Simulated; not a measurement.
# CH4ClNOSi: single points with varied inputs, part 2 of 2

Gaussian basis; the settings change from run to run. Earlier steps stand in the parts before.

### Step 6. rPW86-PBE/def2-TZVPD

This run has unrestricted orbitals, atoms shaken by 0.08 Å, D3(BJ) dispersion, the search for lower states set to full.

File in.yaml:

```yaml
crystal:
  periodic: [false, false, false]
  atoms:
    - {symbol: O, position_ang: [-0.864452, 0.906947, 1.519847]}
    - {symbol: C, position_ang: [-0.195093, 0.608054, 0.165394]}
    - {symbol: N, position_ang: [1.074556, 0.065295, 0.355701]}
    - {symbol: Si, position_ang: [0.287889, -1.651885, -0.246331]}
    - {symbol: Cl, position_ang: [0.380201, -1.129219, -2.395028]}
    - {symbol: H, position_ang: [-0.322574, 0.452614, 2.111899]}
    - {symbol: H, position_ang: [-0.571716, 1.369818, -0.641671]}
    - {symbol: H, position_ang: [1.415864, 0.358239, -0.538618]}
    - {symbol: H, position_ang: [-1.268542, -0.970280, -0.167688]}
basis:
  gaussian: {orbitals: def2-TZVPD}
magnetization: {spin_polarized: true, initial_magnetization: 0}
hamiltonian: {xc: {name: rPW86-PBE}, dispersion: d3bj}
scf: {lower_state_search: full}
output: {forces: true}
```

The run is started by

```sh
dft run in.yaml --threads 4 --pin off --events-out ev --progress --plain --max-ram 10444MiB
```

The log of the run (excerpt; [...] marks lines left out):

```text
Functional definition: rPW86-PBE
  name "rPW86-PBE"
  cite "Murray, Lee & Langreth, J. Chem. Theory Comput. 5, 2754 (2009) doi:10.1021/ct900365q"
  cite "Perdew, Burke & Ernzerhof, Phys. Rev. Lett. 77, 3865 (1996) doi:10.1103/PhysRevLett.77.3865"
  parent pbe
[...]
1296 factors; their error is unknown
[...]
mean field -25068.47789320 eV, -921.2495705504 hartree, gradient 3.6e-5 eV, S^2 0.000000; 0 other end points of the search recorded, 0 dependent functions left out
[...]
reference -25068.47803936 eV, -921.2495759218 hartree; 28, 28 occupied and 211, 211 virtual orbitals, 1296 factors
Total energy: -25068.71683295 eV, -921.2583514244 hartree
Atom 0 at    -0.864452     0.906947     1.519847 Å, force    -0.836690     0.955743    -5.164202 eV/Å
Atom 1 at    -0.195093     0.608054     0.165394 Å, force    -1.351509     1.490796     3.929500 eV/Å
Atom 2 at     1.074556     0.065295     0.355701 Å, force    -2.667039     0.620690    -0.858035 eV/Å
Atom 3 at     0.287889    -1.651885    -0.246331 Å, force    -1.015699     0.364634    -0.572911 eV/Å
Atom 4 at     0.380201    -1.129219    -2.395028 Å, force     0.185322    -0.317591     0.068344 eV/Å
Atom 5 at    -0.322574     0.452614     2.111899 Å, force     1.842639    -1.378408     2.023492 eV/Å
Atom 6 at    -0.571716     1.369818    -0.641671 Å, force     0.734810    -1.760651     1.379972 eV/Å
Atom 7 at     1.415864     0.358239    -0.538618 Å, force     1.833096     0.007418    -0.982073 eV/Å
Atom 8 at    -1.268542    -0.970280    -0.167688 Å, force     1.275069     0.017370     0.175912 eV/Å
Dipole moment:     0.100702     0.160249     0.233344 e Å
```

Run time: 15 s. Hardware: 4 threads of Arm Neoverse V1, shared host; peak memory 0.66 GiB.

Largest force 5.318 eV/Å, dipole 1.44 D, ⟨S²⟩ 0.000.

### Step 7. B2PLYP/6-31G

Options: atoms shaken by 0.15 Å.

File in.yaml:

```yaml
crystal:
  periodic: [false, false, false]
  atoms:
    - {symbol: O, position_ang: [-0.901529, 0.889262, 1.260324]}
    - {symbol: C, position_ang: [-0.232374, 0.873814, 0.377331]}
    - {symbol: N, position_ang: [1.469772, 0.124321, 0.197032]}
    - {symbol: Si, position_ang: [0.091958, -1.619229, -0.433721]}
    - {symbol: Cl, position_ang: [0.363805, -1.085801, -2.257784]}
    - {symbol: H, position_ang: [-0.471132, 0.654666, 2.059326]}
    - {symbol: H, position_ang: [-0.552411, 1.162617, -0.643789]}
    - {symbol: H, position_ang: [1.502139, 0.105692, -0.720088]}
    - {symbol: H, position_ang: [-1.125208, -0.976414, -0.102600]}
basis:
  gaussian: {orbitals: 6-31G}
hamiltonian: {xc: {name: B2PLYP}}
output: {forces: true}
```

Same command.

The log of the run (excerpt; [...] marks lines left out):

```text
Functional definition: B2PLYP
  name "B2PLYP"
  cite "Grimme, J. Chem. Phys. 124, 034108 (2006) doi:10.1063/1.2148954"
  cite "Becke, Phys. Rev. A 38, 3098 (1988) doi:10.1103/PhysRevA.38.3098"
  cite "Lee, Yang & Parr, Phys. Rev. B 37, 785 (1988) doi:10.1103/PhysRevB.37.785"
[...]
743 factors; integrals over basis functions are off by at most 2.3e-4 eV
[...]
mean field -25008.95817875 eV, -919.0622613884 hartree, gradient 5.5e-6 eV, S^2 0.000000; 0 other end points of the search recorded, 0 dependent functions left out
13 core orbitals not correlated: weight in the atoms' cores, before any rotation towards them, 1.000 or more for the frozen orbitals, at most 0.000 for the correlated occupied ones
reference -25008.95831672 eV, -919.0622664588 hartree; 15, 15 occupied and 33, 33 virtual orbitals, 743 factors
second order -15.21722368 eV of doubles, -0.00000000 eV of singles
[...]
Total energy: -25013.06696712 eV, -919.2132565758 hartree
Atom 0 at    -0.901529     0.889262     1.260324 Å, force   -11.117286     1.519755    15.430248 eV/Å
Atom 1 at    -0.232374     0.873814     0.377331 Å, force    15.619088    -2.426774   -20.546879 eV/Å
Atom 2 at     1.469772     0.124321     0.197032 Å, force    -5.973789     0.749101     8.666641 eV/Å
Atom 3 at     0.091958    -1.619229    -0.433721 Å, force     1.752772    -3.986665     7.533255 eV/Å
Atom 4 at     0.363805    -1.085801    -2.257784 Å, force     0.712137     1.972127    -8.285871 eV/Å
Atom 5 at    -0.471132     0.654666     2.059326 Å, force     0.328513    -0.697236     3.020180 eV/Å
Atom 6 at    -0.552411     1.162617    -0.643789 Å, force    -0.079727     0.268167     0.876082 eV/Å
Atom 7 at     1.502139     0.105692    -0.720088 Å, force     0.860703     1.436939    -6.943913 eV/Å
Atom 8 at    -1.125208    -0.976414    -0.102600 Å, force    -2.102412     1.164586     0.250256 eV/Å
Dipole moment:    -0.575992     0.768904     0.604938 e Å
```

It took 2.1 s on 4 threads of Arm Neoverse V1, shared host.

Largest force 25.923 eV/Å, dipole 5.45 D.

### Step 8. rPW86-PBE/aug-pcseg-2

This run has charge -1, multiplicity 2, rVV10 dispersion, relativity set to none, the search for lower states set to light.

File in.yaml:

```yaml
crystal:
  periodic: [false, false, false]
  atoms:
    - {symbol: O, position_ang: [-0.795661, 0.889918, 1.427229]}
    - {symbol: C, position_ang: [-0.155556, 0.704282, 0.290362]}
    - {symbol: N, position_ang: [1.000582, 0.069250, 0.280482]}
    - {symbol: Si, position_ang: [0.199746, -1.627587, -0.395726]}
    - {symbol: Cl, position_ang: [0.341162, -1.121917, -2.480407]}
    - {symbol: H, position_ang: [-0.263650, 0.495958, 2.135291]}
    - {symbol: H, position_ang: [-0.595460, 1.237802, -0.548116]}
    - {symbol: H, position_ang: [1.553536, 0.318513, -0.535334]}
    - {symbol: H, position_ang: [-1.196099, -1.012519, -0.190879]}
basis:
  gaussian: {orbitals: aug-pcseg-2}
total_charge: -1
magnetization: {spin_polarized: true, initial_magnetization: 1}
hamiltonian: {xc: {name: rPW86-PBE}, dispersion: rvv10, pseudopotentials: {relativity: none}}
scf: {lower_state_search: light}
output: {forces: true}
```

Launched as before.

The log of the run (excerpt; [...] marks lines left out):

```text
Functional definition: rPW86-PBE+rVV10
  name "rPW86-PBE+rVV10"
  cite "Murray, Lee & Langreth, J. Chem. Theory Comput. 5, 2754 (2009) doi:10.1021/ct900365q"
  cite "Perdew, Burke & Ernzerhof, Phys. Rev. Lett. 77, 3865 (1996) doi:10.1103/PhysRevLett.77.3865"
  cite "Vydrov & Van Voorhis, J. Chem. Phys. 133, 244103 (2010) doi:10.1063/1.3521275"
  cite "Sabatini, Gorni & de Gironcoli, Phys. Rev. B 87, 041108(R) (2013) doi:10.1103/PhysRevB.87.041108"
  parent "pbe"
[...]
1480 factors; their error is unknown
[...]
mean field -25064.79017641 eV, -921.1140494582 hartree, gradient 7.0e-7 eV, S^2 0.754363; 10 other end points of the search recorded, 0 dependent functions left out
[...]
reference -25064.79030087 eV, -921.1140540321 hartree; 29, 28 occupied and 301, 302 virtual orbitals, 1480 factors
Total energy: -25064.79030087 eV, -921.1140540321 hartree
Atom 0 at    -0.795661     0.889918     1.427229 Å, force    -1.401916     0.440589     1.582155 eV/Å
Atom 1 at    -0.155556     0.704282     0.290362 Å, force    -0.711527     1.770478    -1.552652 eV/Å
Atom 2 at     1.000582     0.069250     0.280482 Å, force     0.977597    -1.692754    -0.281033 eV/Å
Atom 3 at     0.199746    -1.627587    -0.395726 Å, force     0.333128    -0.725529     0.980440 eV/Å
Atom 4 at     0.341162    -1.121917    -2.480407 Å, force     0.038127     0.206387    -1.017457 eV/Å
Atom 5 at    -0.263650     0.495958     2.135291 Å, force     0.362950    -0.053474     0.538564 eV/Å
Atom 6 at    -0.595460     1.237802    -0.548116 Å, force     0.097175     0.192258    -0.009963 eV/Å
Atom 7 at     1.553536     0.318513    -0.535334 Å, force     0.394276     0.211091    -0.121143 eV/Å
Atom 8 at    -1.196099    -1.012519    -0.190879 Å, force    -0.089810    -0.349046    -0.118910 eV/Å
Dipole moment:    -0.266389     0.357990    -1.406423 e Å
```

It took 2.2 min on 4 threads of Arm Neoverse V1, shared host; peak memory 1.9 GiB.

Largest force 2.460 eV/Å, ⟨S²⟩ 0.754.

### Step 9. B3LYP/cc-pVDZ

This run has D4 dispersion.

Edit in.yaml of step 8 so:

```diff
@@ -13,7 +13,4 @@
 basis:
-  gaussian: {orbitals: aug-pcseg-2}
-total_charge: -1
-magnetization: {spin_polarized: true, initial_magnetization: 1}
-hamiltonian: {xc: {name: rPW86-PBE}, dispersion: rvv10, pseudopotentials: {relativity: none}}
-scf: {lower_state_search: light}
+  gaussian: {orbitals: cc-pVDZ}
+hamiltonian: {xc: {name: B3LYP}, dispersion: d4}
 output: {forces: true}
```

The command is unchanged.

The log of the run (excerpt; [...] marks lines left out):

```text
Functional definition: B3LYP
  name "B3LYP"
  cite "Stephens, Devlin, Chabalowski & Frisch, J. Phys. Chem. 98, 11623 (1994) doi:10.1021/j100096a001"
  cite "Becke, Phys. Rev. A 38, 3098 (1988) doi:10.1103/PhysRevA.38.3098"
  cite "Lee, Yang & Parr, Phys. Rev. B 37, 785 (1988) doi:10.1103/PhysRevB.37.785"
  cite "Vosko, Wilk & Nusair, Can. J. Phys. 58, 1200 (1980) doi:10.1139/p80-159"
[...]
947 factors; integrals over basis functions are off by at most 1.0e-3 eV
[...]
mean field -25040.37480281 eV, -920.2168010276 hartree, gradient 2.6e-5 eV, S^2 0.000000; 0 other end points of the search recorded, 0 dependent functions left out
[...]
reference -25040.37503335 eV, -920.2168094999 hartree; 28, 28 occupied and 70, 70 virtual orbitals, 947 factors
Total energy: -25040.76302133 eV, -920.2310677950 hartree
Atom 0 at    -0.795661     0.889918     1.427229 Å, force    -0.504328     0.261802     0.129867 eV/Å
Atom 1 at    -0.155556     0.704282     0.290362 Å, force     0.049200     0.333296    -0.030589 eV/Å
Atom 2 at     1.000582     0.069250     0.280482 Å, force     0.390368    -0.014875     0.370712 eV/Å
Atom 3 at     0.199746    -1.627587    -0.395726 Å, force    -0.065073    -0.821339     0.437079 eV/Å
Atom 4 at     0.341162    -1.121917    -2.480407 Å, force     0.061174     0.148345    -0.694175 eV/Å
Atom 5 at    -0.263650     0.495958     2.135291 Å, force     0.215290    -0.161903     0.239837 eV/Å
Atom 6 at    -0.595460     1.237802    -0.548116 Å, force    -0.175555     0.184544    -0.221273 eV/Å
Atom 7 at     1.553536     0.318513    -0.535334 Å, force     0.186260     0.108315    -0.256018 eV/Å
Atom 8 at    -1.196099    -1.012519    -0.190879 Å, force    -0.157335    -0.038184     0.024559 eV/Å
Dipole moment:     0.023813     0.568938     0.546714 e Å
```

Run time: 1.4 s. Hardware: 4 threads of Arm Neoverse V1, shared host.

Largest force 0.933 eV/Å, dipole 3.79 D.

### Step 10. BLYP/STO-3G

This run has charge -1, multiplicity 2.

Edit in.yaml of step 9 so:

```diff
@@ -13,4 +13,6 @@
 basis:
-  gaussian: {orbitals: cc-pVDZ}
-hamiltonian: {xc: {name: B3LYP}, dispersion: d4}
+  gaussian: {orbitals: STO-3G}
+total_charge: -1
+magnetization: {spin_polarized: true, initial_magnetization: 1}
+hamiltonian: {xc: {name: BLYP}}
 output: {forces: true}
```

Launched as before.

The log of the run (excerpt; [...] marks lines left out):

```text
Functional definition: BLYP
  name "BLYP"
  cite "Becke, Phys. Rev. A 38, 3098 (1988) doi:10.1103/PhysRevA.38.3098"
  cite "Lee, Yang & Parr, Phys. Rev. B 37, 785 (1988) doi:10.1103/PhysRevB.37.785"
[...]
469 factors; integrals over basis functions are off by at most 3.0e-5 eV
[...]
mean field -24740.55759937 eV, -909.1987220247 hartree, gradient 1.9e-5 eV, S^2 0.751520; 0 other end points of the search recorded, 0 dependent functions left out
[...]
reference -24740.55784092 eV, -909.1987309014 hartree; 29, 28 occupied and 8, 9 virtual orbitals, 469 factors
Total energy: -24740.55784092 eV, -909.1987309014 hartree
Atom 0 at    -0.795661     0.889918     1.427229 Å, force    -6.393064     3.153437     4.017288 eV/Å
Atom 1 at    -0.155556     0.704282     0.290362 Å, force    -1.500666     5.081491    -4.801964 eV/Å
Atom 2 at     1.000582     0.069250     0.280482 Å, force     3.816762    -6.082109     1.139679 eV/Å
Atom 3 at     0.199746    -1.627587    -0.395726 Å, force     0.425283    -1.775931     2.211640 eV/Å
Atom 4 at     0.341162    -1.121917    -2.480407 Å, force     0.066920     0.580949    -2.103813 eV/Å
Atom 5 at    -0.263650     0.495958     2.135291 Å, force     2.427400    -1.634697     2.224946 eV/Å
Atom 6 at    -0.595460     1.237802    -0.548116 Å, force    -0.515587     0.496054    -0.506958 eV/Å
Atom 7 at     1.553536     0.318513    -0.535334 Å, force     1.483659     1.170996    -1.791917 eV/Å
Atom 8 at    -1.196099    -1.012519    -0.190879 Å, force     0.189292    -0.990189    -0.388901 eV/Å
Dipole moment:     0.084402     0.154026     0.304744 e Å
```

It took 0.75 s on 4 threads of Arm Neoverse V1, shared host.

Largest force 8.183 eV/Å, ⟨S²⟩ 0.752.

### Step 11. The runs in one table

| level | charge | multiplicity | geometry | functions | energy (eV) | time |
| --- | --- | --- | --- | --- | --- | --- |
| r2SCANh/aug-pcseg-2 | 0 | 1 | shaken | 330 | -25024.994 | 14 s |
| HSE06/ANO-RCC-VTZP | -1 | 2 | shaken | 214 | -25003.411 | 58 s |
| CAM-B3LYP/def2-TZVPD | 1 | 2 | relaxed | 239 | -25032.100 | 33 s |
| wB97/def2-mTZVP | 0 | 1 | relaxed | 118 | -25039.542 | 3.4 s |
| rPW86-PBE/def2-TZVPD | 0 | 1 | shaken | 239 | -25068.717 | 15 s |
| B2PLYP/6-31G | 0 | 1 | shaken | 61 | -25013.067 | 2.1 s |
| rPW86-PBE/aug-pcseg-2 | -1 | 2 | relaxed | 330 | -25064.790 | 2.2 min |
| B3LYP/cc-pVDZ | 0 | 1 | relaxed | 98 | -25040.763 | 1.4 s |
| BLYP/STO-3G | -1 | 2 | relaxed | 37 | -24740.558 | 0.75 s |

### Step 12. What came out

What follows sums up all 2 parts.

| quantity | value |
| --- | --- |
| runs | 9 |
| quickest | BLYP/STO-3G, 0.75 s |
| slowest | rPW86-PBE/aug-pcseg-2, 2.2 min |
| spread of total energies, same state and geometry | 1.2 eV |
| dipole, same state and geometry | 3.79 to 4.12 D |

Run time spans a factor of 175, from BLYP/STO-3G to rPW86-PBE/aug-pcseg-2. The jobs differ in tasks and options as well as level. The totals spread over 1 eV; they can't be compared across methods or bases. At the PBE0-D4/def2-TZVP geometry and in the same state, runs without warnings or point charges leave forces up to 0.93 eV/Å (B3LYP/cc-pVDZ), against 57.3 eV/Å where the atoms were moved.
